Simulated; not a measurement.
**SnO2: a line through a two-coordinate scan**

How does the energy of SnO₂ (R-3m, No. 166; 9 atoms in the cell) vary with slide along a1 + a2 (5.570 Å), at opening across the cut = 0.00 Å?

Program: an electronic-structure code. Level of theory: DFT LDA+D3(BJ), scalar-relativistic, plane waves, PAW. These are calculated values, not measurements.

## Step 1: The structure to begin with

The structure is trigonal, space group R-3m (No. 166). The conventional cell has a = 3.216 Å, b = 3.216 Å, c = 11.515 Å, α = 90.00°, β = 90.00°, γ = 120.00°. Sn (site symmetry -3m) is surrounded by 6 O at 2.08 Å. Around O (site symmetry 3m) lie 3 Sn at 2.08 Å.

As a file:

```cif
data_structure
_symmetry_space_group_name_H-M 'P 1'
_symmetry_Int_Tables_number 1
_cell_length_a 4.2639
_cell_length_b 4.2639
_cell_length_c 4.2639
_cell_angle_alpha 44.309
_cell_angle_beta 44.309
_cell_angle_gamma 44.309
_cell_volume 34.38
loop_
_atom_site_label
_atom_site_type_symbol
_atom_site_fract_x
_atom_site_fract_y
_atom_site_fract_z
_atom_site_occupancy
Sn1 Sn 0.50000 0.50000 0.50000 1
O1 O 0.24827 0.24827 0.24827 1
O2 O 0.75173 0.75173 0.75173 1
```

It goes back to an entry of the Materials Project, which need not be the stable form.

It is the result of an earlier relaxation at this level (volume 11.46 Å³/atom; gap on the mesh: 1.42 eV).

## Step 2: Plan of the line

Rigid slide and opening across a plane, one cut a cell; the plane is (0 0 1) of the conventional cell, and the faces at the cut hold O and O.

First coordinate, slide along a1 + a2 (5.570 Å): 6 values from 0.000 to 0.833, periodic. Second coordinate, opening across the cut: 5 values from −0.25 to 2.20 Å.

Nothing else is relaxed (rigid halves). Energies count from the perfect crystal. Points are written as (first, second).

## Step 3: Grid point (0.167, 0.00 Å)

input.yaml reads:

```yaml
crystal:
  lattice:
    - [-3.2158867152, 0.0, 0.0]
    - [-1.6079433576, -2.7850395911, 0.0]
    - [-0.8039716788, -0.4641732651, 11.5154283105]
  atoms:
    - { symbol: Sn, position: [0.5833361111, 0.5833361111, 0.4999833333] }
    - { symbol: Sn, position: [-0.027775, 0.972225, 0.16665] }
    - { symbol: Sn, position: [0.1944472222, 0.1944472222, 0.8333166667] }
    - { symbol: O, position: [0.6252918082, 0.6252918082, 0.2482491507] }
    - { symbol: O, position: [0.8475140304, 0.8475140304, 0.9149158174] }
    - { symbol: O, position: [0.2364029193, 0.2364029193, 0.5815824841] }
    - { symbol: O, position: [0.541380414, 0.541380414, 0.7517175159] }
    - { symbol: O, position: [0.9302693029, 0.9302693029, 0.4183841826] }
    - { symbol: O, position: [0.3191581918, 0.3191581918, 0.0850508493] }
basis:
  ecutwfc: 520.0
kpoints:
  mp_grid: { grid: [10, 10, 3] }
hamiltonian:
  xc: lda
  pseudopotentials: { kind: paw, paw: { folder: soft_1 } }
  dispersion: d3bj
scf:
  occupations: { method: gaussian, width: 0.05 }
output:
  forces: true
  stress: true
  eigenvalues: true
```

The run is started by

```bash
> dft run input.yaml --threads 2 --pin off --max-ram 4096MiB --backend cpu --events-out ev --progress --plain --runs-dir out
```

What it wrote, shortened:

```text
Warning: <dir> the record states the generating functional pbe (its physics header spells it `PBE`), which answers neither for hamiltonian.xc's functional nor for the lda family's — results may be inconsistent (PPs are generated against a specific XC)
[...]
Warning: the engine holds no damping parameters fitted to this dispersion correction and functional, so the run takes those fitted to pbe (hamiltonian.dispersion, under Limitations)
Warning: RAYON_NUM_THREADS=2 ignored (pool sized by the plan → 2); use --threads N
[...]
Pseudopotentials: kind: paw
Pseudopotential: Sn, paw, valence charge 14, recommended cutoff 420 eV (normal), <dir>
Pseudopotential: O, paw, valence charge 6, recommended cutoff 420 eV (normal), <dir>
Functional definition: SPW92
[...]
Crystal: 9 atoms, lattice volume = 103.136 Å³
Basis set: ecut = 520 eV, 2725 PW (Γ)
Bands: 48, of which v1, the nominal top of the filled ones, is band 39 counted from 1 (38 counted from 0)
Symmetry: 4 space group operations
Space group: C2/m (ITA 12), of the structure as read, at distance tolerance 4.7e-5 Å
k-points: 86 of 300
[...]
SCF iter   1: F=—  HF=-20972.054381 eV  |F-HF|=—  |Δ(HF+E_count)|=         —  Δρ=6.60e-2  dr2=3.61e0  ethr=3.10e-3  ⟨swp⟩=6.3  Hψ=17298  notcnv=0  defer=8
[...]
SCF iter   8: F=-20970.936219 eV  HF=-20970.936219 eV  |F-HF|=3.46e-10  |Δ(HF+E_count)|=   4.50e-9  Δρ=1.69e-6  dr2=2.75e-9  ethr=1.28e-10  ⟨swp⟩=12.2  Hψ=18410  notcnv=0
[...]
SCF converged after 8 iterations
Free energy (F): -20970.936219 eV
[...]
E sigma→0 (E₀):  -20970.936219 eV
Fermi energy:    10.656875 eV
[...]
--- Forces (eV/Å), atoms counted from 1 ---
  atom   1  Sn     0.00000000     0.00000000     0.00000000
  atom   2  Sn     0.12198729     0.07042939     0.31894470
  atom   3  Sn    -0.12198729    -0.07042939    -0.31894470
  atom   4  O      0.03626489     0.02093754    -0.00246371
  atom   5  O      0.01733829     0.01001026    -0.18648643
  atom   6  O     -0.00032796    -0.00018935     0.00429363
  atom   7  O     -0.03626489    -0.02093754     0.00246371
  atom   8  O      0.00032796     0.00018935    -0.00429363
[...]
--- Stress (GPa, compression-positive) ---
       -1.384935      -1.518600       1.013238
       -1.518600       0.368594       0.584993
        1.013238       0.584993       2.471369
  P = ⅓ Tr σ = 0.4850 GPa (4.850 kbar)
--- Band table (eV; the first three rows and the last of 86) ---
[...]
```

It took 19 s on 2 threads of Arm Neoverse V1, shared host; peak memory 0.64 GiB.

On the map this point reads 376 mJ/m².

## Step 4: Grid point (0.333, 0.00 Å)

input.yaml reads:

```yaml
crystal:
  lattice:
    - [-3.2158867152, 0.0, 0.0]
    - [-1.6079433576, -2.7850395911, 0.0]
    - [-1.6079433576, -0.9283465303, 11.5154283105]
  atoms:
    - { symbol: Sn, position: [0.5000055556, 0.5000055556, 0.4999833333] }
    - { symbol: Sn, position: [-0.05555, 0.94445, 0.16665] }
    - { symbol: Sn, position: [0.0555611111, 0.0555611111, 0.8333166667] }
    - { symbol: O, position: [0.5839169498, 0.5839169498, 0.2482491507] }
    - { symbol: O, position: [0.6950280609, 0.6950280609, 0.9149158174] }
    - { symbol: O, position: [0.1394725053, 0.1394725053, 0.5815824841] }
    - { symbol: O, position: [0.4160941614, 0.4160941614, 0.7517175159] }
    - { symbol: O, position: [0.8605386058, 0.8605386058, 0.4183841826] }
    - { symbol: O, position: [0.3049830502, 0.3049830502, 0.0850508493] }
basis:
  ecutwfc: 520.0
kpoints:
  mp_grid: { grid: [10, 10, 3] }
hamiltonian:
  xc: lda
  pseudopotentials: { kind: paw, paw: { folder: soft_1 } }
  dispersion: d3bj
scf:
  occupations: { method: gaussian, width: 0.05 }
output:
  forces: true
  stress: true
  eigenvalues: true
```

The run is started by

```bash
> dft run input.yaml --threads 2 --pin off --max-ram 4096MiB --backend cpu --events-out ev --progress --plain --runs-dir out
```

What it wrote, shortened:

```text
Warning: <dir> the record states the generating functional pbe (its physics header spells it `PBE`), which answers neither for hamiltonian.xc's functional nor for the lda family's — results may be inconsistent (PPs are generated against a specific XC)
[...]
Warning: crystal.symmetry: narrowed to the stabiliser of the k-point mesh — unitary ops 12 → 4; excluded 8 operations that carry a point of the 10×10×3 mesh (shift [0, 0, 0]) off the mesh (the run samples exactly the mesh kpoints.mp_grid names, as under crystal.symmetry.detect: false, and [...]
Warning: the engine holds no damping parameters fitted to this dispersion correction and functional, so the run takes those fitted to pbe (hamiltonian.dispersion, under Limitations)
Warning: RAYON_NUM_THREADS=2 ignored (pool sized by the plan → 2); use --threads N
[...]
[... 4 set-up lines as earlier in the session ...]
[...]
Crystal: 9 atoms, lattice volume = 103.136 Å³
Basis set: ecut = 520 eV, 2725 PW (Γ)
Bands: 48, of which v1, the nominal top of the filled ones, is band 39 counted from 1 (38 counted from 0)
[... 1 set-up line as earlier in the session ...]
k-points: 86 of 300
[...]
SCF iter   1: F=—  HF=-20972.060071 eV  |F-HF|=—  |Δ(HF+E_count)|=         —  Δρ=6.59e-2  dr2=3.58e0  ethr=3.10e-3  ⟨swp⟩=6.3  Hψ=17202  notcnv=0  defer=10
[...]
SCF iter   8: F=-20970.953296 eV  HF=-20970.953296 eV  |F-HF|=1.31e-9  |Δ(HF+E_count)|=   4.53e-9  Δρ=2.42e-6  dr2=4.85e-9  ethr=1.28e-10  ⟨swp⟩=12.3  Hψ=18945  notcnv=0
[...]
SCF converged after 8 iterations
Free energy (F): -20970.953296 eV
[...]
E sigma→0 (E₀):  -20970.953296 eV
Fermi energy:    10.612437 eV
[...]
--- Forces (eV/Å), atoms counted from 1 ---
  atom   1  Sn     0.00000000     0.00000000    -0.00000000
  atom   2  Sn    -0.00000023    -0.00000013     0.43554906
  atom   3  Sn     0.00000023     0.00000013    -0.43554906
  atom   4  O      0.00000069     0.00000040    -0.00385888
  atom   5  O      0.00000012     0.00000007     0.09067846
  atom   6  O      0.00000057     0.00000033     0.00445610
  atom   7  O     -0.00000069    -0.00000040     0.00385888
  atom   8  O     -0.00000057    -0.00000033    -0.00445610
[...]
--- Stress (GPa, compression-positive) ---
       -0.965600       0.000046      -0.000023
        0.000046      -0.965653      -0.000013
       -0.000023      -0.000013       2.299397
  P = ⅓ Tr σ = 0.1227 GPa (1.227 kbar)
--- Band table (eV; the first three rows and the last of 86) ---
[...]
```

Wall time 19 s (2 threads of Arm Neoverse V1, shared host); peak memory 0.64 GiB.

That is 346 mJ/m² from the zero.

## Step 5: The run at (0.500, 0.00 Å)

input.yaml reads:

```yaml
crystal:
  lattice:
    - [-3.2158867152, 0.0, 0.0]
    - [-1.6079433576, -2.7850395911, 0.0]
    - [-2.4119150364, -1.3925197955, 11.5154283105]
  atoms:
    - { symbol: Sn, position: [0.416675, 0.416675, 0.4999833333] }
    - { symbol: Sn, position: [-0.083325, 0.916675, 0.16665] }
    - { symbol: Sn, position: [-0.083325, -0.083325, 0.8333166667] }
    - { symbol: O, position: [0.5425420913, 0.5425420913, 0.2482491507] }
    - { symbol: O, position: [0.5425420913, 0.5425420913, 0.9149158174] }
    - { symbol: O, position: [0.0425420913, 0.0425420913, 0.5815824841] }
    - { symbol: O, position: [0.2908079087, 0.2908079087, 0.7517175159] }
    - { symbol: O, position: [0.7908079087, 0.7908079087, 0.4183841826] }
    - { symbol: O, position: [0.2908079087, 0.2908079087, 0.0850508493] }
basis:
  ecutwfc: 520.0
kpoints:
  mp_grid: { grid: [10, 10, 3] }
hamiltonian:
  xc: lda
  pseudopotentials: { kind: paw, paw: { folder: soft_1 } }
  dispersion: d3bj
scf:
  occupations: { method: gaussian, width: 0.05 }
output:
  forces: true
  stress: true
  eigenvalues: true
```

The run is started by

```bash
> dft run input.yaml --threads 2 --pin off --max-ram 4096MiB --backend cpu --events-out ev --progress --plain --runs-dir out
```

What it wrote, shortened:

```text
Warning: <dir> the record states the generating functional pbe (its physics header spells it `PBE`), which answers neither for hamiltonian.xc's functional nor for the lda family's — results may be inconsistent (PPs are generated against a specific XC)
[...]
Warning: the engine holds no damping parameters fitted to this dispersion correction and functional, so the run takes those fitted to pbe (hamiltonian.dispersion, under Limitations)
Warning: RAYON_NUM_THREADS=2 ignored (pool sized by the plan → 2); use --threads N
[...]
[... 4 set-up lines as earlier in the session ...]
[...]
Crystal: 9 atoms, lattice volume = 103.136 Å³
Basis set: ecut = 520 eV, 2717 PW (Γ)
Bands: 48, of which v1, the nominal top of the filled ones, is band 39 counted from 1 (38 counted from 0)
[... 2 set-up lines as earlier in the session ...]
k-points: 86 of 300
[...]
SCF iter   1: F=—  HF=-20971.640307 eV  |F-HF|=—  |Δ(HF+E_count)|=         —  Δρ=6.64e-2  dr2=3.71e0  ethr=3.10e-3  ⟨swp⟩=6.4  Hψ=17302  notcnv=0  defer=12
[...]
SCF iter   8: F=-20970.479188 eV  HF=-20970.479188 eV  |F-HF|=1.58e-9  |Δ(HF+E_count)|=   2.81e-9  Δρ=2.61e-6  dr2=6.00e-9  ethr=1.28e-10  ⟨swp⟩=12.2  Hψ=18339  notcnv=0
[...]
SCF converged after 8 iterations
Free energy (F): -20970.479188 eV
[...]
E sigma→0 (E₀):  -20970.479188 eV
Fermi energy:    10.834021 eV
[...]
--- Forces (eV/Å), atoms counted from 1 ---
  atom   1  Sn     0.00000000     0.00000000     0.00000000
  atom   2  Sn    -0.07595296    -0.04385146     0.72350169
  atom   3  Sn     0.07595296     0.04385146    -0.72350169
  atom   4  O      0.00667753     0.00385527    -0.01341557
  atom   5  O     -1.02407095    -0.59124764    -1.19784985
  atom   6  O     -0.00186289    -0.00107554     0.00462622
  atom   7  O     -0.00667753    -0.00385527     0.01341557
  atom   8  O      0.00186289     0.00107554    -0.00462622
[...]
--- Stress (GPa, compression-positive) ---
       -0.565145       0.488947       2.746873
        0.488947      -1.129732       1.585908
        2.746873       1.585908       7.930788
  P = ⅓ Tr σ = 2.0786 GPa (20.786 kbar)
--- Band table (eV; the first three rows and the last of 86) ---
[...]
```

Run time: 20 s. Hardware: 2 threads of Arm Neoverse V1, shared host; peak memory 0.64 GiB.

On the map this point reads 1194 mJ/m².

## Step 6: The run at (0.667, 0.00 Å)

input.yaml reads:

```yaml
crystal:
  lattice:
    - [-3.2158867152, 0.0, 0.0]
    - [-1.6079433576, -2.7850395911, 0.0]
    - [-3.2158867152, -1.8566930607, 11.5154283105]
  atoms:
    - { symbol: Sn, position: [0.3333444444, 0.3333444444, 0.4999833333] }
    - { symbol: Sn, position: [-0.1111, 0.8889, 0.16665] }
    - { symbol: Sn, position: [-0.2222111111, -0.2222111111, 0.8333166667] }
    - { symbol: O, position: [0.5011672328, 0.5011672328, 0.2482491507] }
    - { symbol: O, position: [0.3900561217, 0.3900561217, 0.9149158174] }
    - { symbol: O, position: [-0.0543883227, -0.0543883227, 0.5815824841] }
    - { symbol: O, position: [0.165521656, 0.165521656, 0.7517175159] }
    - { symbol: O, position: [0.7210772116, 0.7210772116, 0.4183841826] }
    - { symbol: O, position: [0.2766327672, 0.2766327672, 0.0850508493] }
basis:
  ecutwfc: 520.0
kpoints:
  mp_grid: { grid: [10, 10, 3] }
hamiltonian:
  xc: lda
  pseudopotentials: { kind: paw, paw: { folder: soft_1 } }
  dispersion: d3bj
scf:
  occupations: { method: gaussian, width: 0.05 }
output:
  forces: true
  stress: true
  eigenvalues: true
```

The run is started by

```bash
> dft run input.yaml --threads 2 --pin off --max-ram 4096MiB --backend cpu --events-out ev --progress --plain --runs-dir out
```

What it wrote, shortened:

```text
Warning: <dir> the record states the generating functional pbe (its physics header spells it `PBE`), which answers neither for hamiltonian.xc's functional nor for the lda family's — results may be inconsistent (PPs are generated against a specific XC)
[...]
Warning: crystal.symmetry: narrowed to the stabiliser of the k-point mesh — unitary ops 12 → 4; excluded 8 operations that carry a point of the 10×10×3 mesh (shift [0, 0, 0]) off the mesh (the run samples exactly the mesh kpoints.mp_grid names, as under crystal.symmetry.detect: false, and [...]
Warning: the engine holds no damping parameters fitted to this dispersion correction and functional, so the run takes those fitted to pbe (hamiltonian.dispersion, under Limitations)
Warning: RAYON_NUM_THREADS=2 ignored (pool sized by the plan → 2); use --threads N
[...]
[... 4 set-up lines as earlier in the session ...]
[...]
Crystal: 9 atoms, lattice volume = 103.136 Å³
Basis set: ecut = 520 eV, 2725 PW (Γ)
Bands: 48, of which v1, the nominal top of the filled ones, is band 39 counted from 1 (38 counted from 0)
[... 1 set-up line as earlier in the session ...]
k-points: 86 of 300
[...]
SCF iter   1: F=—  HF=-20970.886742 eV  |F-HF|=—  |Δ(HF+E_count)|=         —  Δρ=6.71e-2  dr2=3.93e0  ethr=3.10e-3  ⟨swp⟩=6.3  Hψ=17251  notcnv=0  defer=12
[...]
SCF iter   8: F=-20969.629829 eV  HF=-20969.629829 eV  |F-HF|=4.34e-9  |Δ(HF+E_count)|=   2.65e-8  Δρ=3.57e-6  dr2=1.16e-8  ethr=1.28e-10  ⟨swp⟩=12.2  Hψ=19107  notcnv=0
[...]
SCF converged after 8 iterations
Free energy (F): -20969.629829 eV
[...]
E sigma→0 (E₀):  -20969.629567 eV
Entropy (-TS):   -0.000524 eV (-0.058 meV/atom)
Fermi energy:    11.268882 eV
[...]
--- Forces (eV/Å), atoms counted from 1 ---
  atom   1  Sn     0.00000000    -0.00000000     0.00000000
  atom   2  Sn    -0.00000024    -0.00000014     1.27557701
  atom   3  Sn     0.00000024     0.00000014    -1.27557701
  atom   4  O      0.00000805     0.00000465    -0.05583907
  atom   5  O     -0.00002626    -0.00001516    -3.69091495
  atom   6  O      0.00000382     0.00000221     0.01022866
  atom   7  O     -0.00000805    -0.00000465     0.05583907
  atom   8  O     -0.00000382    -0.00000221    -0.01022866
[...]
--- Stress (GPa, compression-positive) ---
       -1.503037       0.000239      -0.000258
        0.000239      -1.503313      -0.000149
       -0.000258      -0.000149      18.593120
  P = ⅓ Tr σ = 5.1956 GPa (51.956 kbar)
--- Band table (eV; the first three rows and the last of 86) ---
[...]
```

Wall time 19 s (2 threads of Arm Neoverse V1, shared host); peak memory 0.64 GiB.

On the map this point reads 2713 mJ/m².

## Step 7: Grid point (0.833, 0.00 Å)

input.yaml reads:

```yaml
crystal:
  lattice:
    - [-3.2158867152, 0.0, 0.0]
    - [-1.6079433576, -2.7850395911, 0.0]
    - [-4.019858394, -2.3208663258, 11.5154283105]
  atoms:
    - { symbol: Sn, position: [0.2500138889, 0.2500138889, 0.4999833333] }
    - { symbol: Sn, position: [-0.138875, 0.861125, 0.16665] }
    - { symbol: Sn, position: [-0.3610972222, -0.3610972222, 0.8333166667] }
    - { symbol: O, position: [0.4597923744, 0.4597923744, 0.2482491507] }
    - { symbol: O, position: [0.2375701522, 0.2375701522, 0.9149158174] }
    - { symbol: O, position: [-0.1513187367, -0.1513187367, 0.5815824841] }
    - { symbol: O, position: [0.0402354034, 0.0402354034, 0.7517175159] }
    - { symbol: O, position: [0.6513465145, 0.6513465145, 0.4183841826] }
    - { symbol: O, position: [0.2624576256, 0.2624576256, 0.0850508493] }
basis:
  ecutwfc: 520.0
kpoints:
  mp_grid: { grid: [10, 10, 3] }
hamiltonian:
  xc: lda
  pseudopotentials: { kind: paw, paw: { folder: soft_1 } }
  dispersion: d3bj
scf:
  occupations: { method: gaussian, width: 0.05 }
output:
  forces: true
  stress: true
  eigenvalues: true
```

The run is started by

```bash
> dft run input.yaml --threads 2 --pin off --max-ram 4096MiB --backend cpu --events-out ev --progress --plain --runs-dir out
```

What it wrote, shortened:

```text
Warning: <dir> the record states the generating functional pbe (its physics header spells it `PBE`), which answers neither for hamiltonian.xc's functional nor for the lda family's — results may be inconsistent (PPs are generated against a specific XC)
[...]
Warning: the engine holds no damping parameters fitted to this dispersion correction and functional, so the run takes those fitted to pbe (hamiltonian.dispersion, under Limitations)
Warning: RAYON_NUM_THREADS=2 ignored (pool sized by the plan → 2); use --threads N
[...]
[... 4 set-up lines as earlier in the session ...]
[...]
Crystal: 9 atoms, lattice volume = 103.136 Å³
Basis set: ecut = 520 eV, 2725 PW (Γ)
Bands: 48, of which v1, the nominal top of the filled ones, is band 39 counted from 1 (38 counted from 0)
[... 2 set-up lines as earlier in the session ...]
k-points: 86 of 300
[...]
SCF iter   1: F=—  HF=-20971.693505 eV  |F-HF|=—  |Δ(HF+E_count)|=         —  Δρ=6.65e-2  dr2=3.70e0  ethr=3.10e-3  ⟨swp⟩=6.3  Hψ=17283  notcnv=0  defer=10
[...]
SCF iter   8: F=-20970.534836 eV  HF=-20970.534836 eV  |F-HF|=8.80e-10  |Δ(HF+E_count)|=   4.22e-9  Δρ=2.11e-6  dr2=3.74e-9  ethr=1.28e-10  ⟨swp⟩=12.0  Hψ=18185  notcnv=0
[...]
SCF converged after 8 iterations
Free energy (F): -20970.534836 eV
[...]
E sigma→0 (E₀):  -20970.534836 eV
Fermi energy:    10.860062 eV
[...]
--- Forces (eV/Å), atoms counted from 1 ---
  atom   1  Sn     0.00000000    -0.00000000     0.00000000
  atom   2  Sn    -0.03056531    -0.01764689     0.57938945
  atom   3  Sn     0.03056531     0.01764689    -0.57938945
  atom   4  O     -0.05805890    -0.03352032    -0.01258499
  atom   5  O      1.00804877     0.58199723    -1.27364839
  atom   6  O      0.00219883     0.00126949     0.00450205
  atom   7  O      0.05805890     0.03352032     0.01258499
  atom   8  O     -0.00219883    -0.00126949    -0.00450205
[...]
--- Stress (GPa, compression-positive) ---
        0.192450       1.376795      -3.810061
        1.376795      -1.397336      -2.199740
       -3.810061      -2.199740       7.310649
  P = ⅓ Tr σ = 2.0353 GPa (20.353 kbar)
--- Band table (eV; the first three rows and the last of 86) ---
[...]
```

Wall time 20 s (2 threads of Arm Neoverse V1, shared host); peak memory 0.64 GiB.

Energy on the map's scale: 1095 mJ/m².

## Step 8: The line in numbers

| slide along a1 + a2 (5.570 Å) | step | energy (mJ/m²) | slope (mJ/m² per unit fraction) | pressure (GPa) | band gap on the k-mesh (eV) | largest force on an atom (eV/Å) |
| --- | --- | --- | --- | --- | --- | --- |
| 0.000 | – | 0 | 0 | 0.04 | 1.42 | 0.00 |
| 0.167 | 3 | 376 | 1633 | 0.48 | 1.28 | 0.35 |
| 0.333 | 4 | 346 | 0 | 0.12 | 1.27 | 0.44 |
| 0.500 | 5 | 1194 | 11004 | 2.08 | 0.86 | 1.68 |
| 0.667 | 6 | 2713 | 0 | 5.20 | 0.00 | 3.69 |
| 0.833 | 7 | 1095 | −12650 | 2.04 | 0.90 | 1.73 |

Energies count from the perfect crystal. Rows without a step come from runs not printed here or follow by symmetry. Slopes come from the forces (and the stress, where the cell changes), not from differences of energies.

In words: The lowest point computed on the line is at 0.000, 0 mJ/m² from the zero. The line crosses 2 dips; the next, at 0.333, lies 346 mJ/m² higher. The highest point computed, at 0.667, lies 2713 mJ/m² above the lowest. The gap on the mesh reads zero on part of the line; semilocal functionals close small gaps early. This is one cut through a surface in two coordinates; it holds the lowest point sampled, which need not be a minimum. A rigid map gives upper bounds: relaxing the other coordinates can only lower a point. The gap on the mesh closes on part of the grid.

Spin-orbit coupling is left out, though the cell holds Sn; it can move the gap. Counted by bands, a gap of 0.02 eV stays open on the mesh in one run that reads as metallic: the smearing reaches across it.
